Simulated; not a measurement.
IrRu, 2 atoms in the cell. Symmetry: R-3m, No. 166, trigonal system. Conventional cell: a = 2.696 Å, b = 2.696 Å, c = 13.277 Å, α = 90.00°, β = 90.00°, γ = 120.00°. Ir (site symmetry -3m) has 6 Ir at 2.70 Å and 6 Ru at 2.71 Å as nearest neighbours. Ru (site symmetry -3m) is surrounded by 6 Ru at 2.70 Å and 6 Ir at 2.71 Å. The cell comes from a database or a generator and needn't be the stable form of this composition.

```yaml
Program: an electronic-structure code
Task: relaxation of cell and atoms
Functional: PBEsol
Potentials_or_basis: built-in PAW
Cutoff: "420 eV (not typed: the program's choice for these potentials)"
k_mesh: 11 × 11 × 11
Occupations: fermi-dirac, width 0.05 eV
Spin: no spin polarisation
Target_pressure: 5 GPa
Target_pressure_GPa: 5
```

Potentials or basis: built-in PAW.

Launch:

```console
$ dft run input.yaml --threads 2 --pin off --max-ram 5632MiB --backend cpu --events-out ev --progress --plain --runs-dir out
```

Hardware: 2 threads of Intel(R) Xeon(R) Platinum 8375C CPU @ 2.90GHz (Ice Lake) (shared host).

Task: Estimate the wall time of this run.

Result: Wall time 12 s on 2 threads of Intel(R) Xeon(R) Platinum 8375C CPU @ 2.90GHz (Ice Lake), with other jobs on the host, peak memory 0.45 GiB. Counts: scf iterations 39, plane waves 525, k points 146, bands 21, ion steps 6.
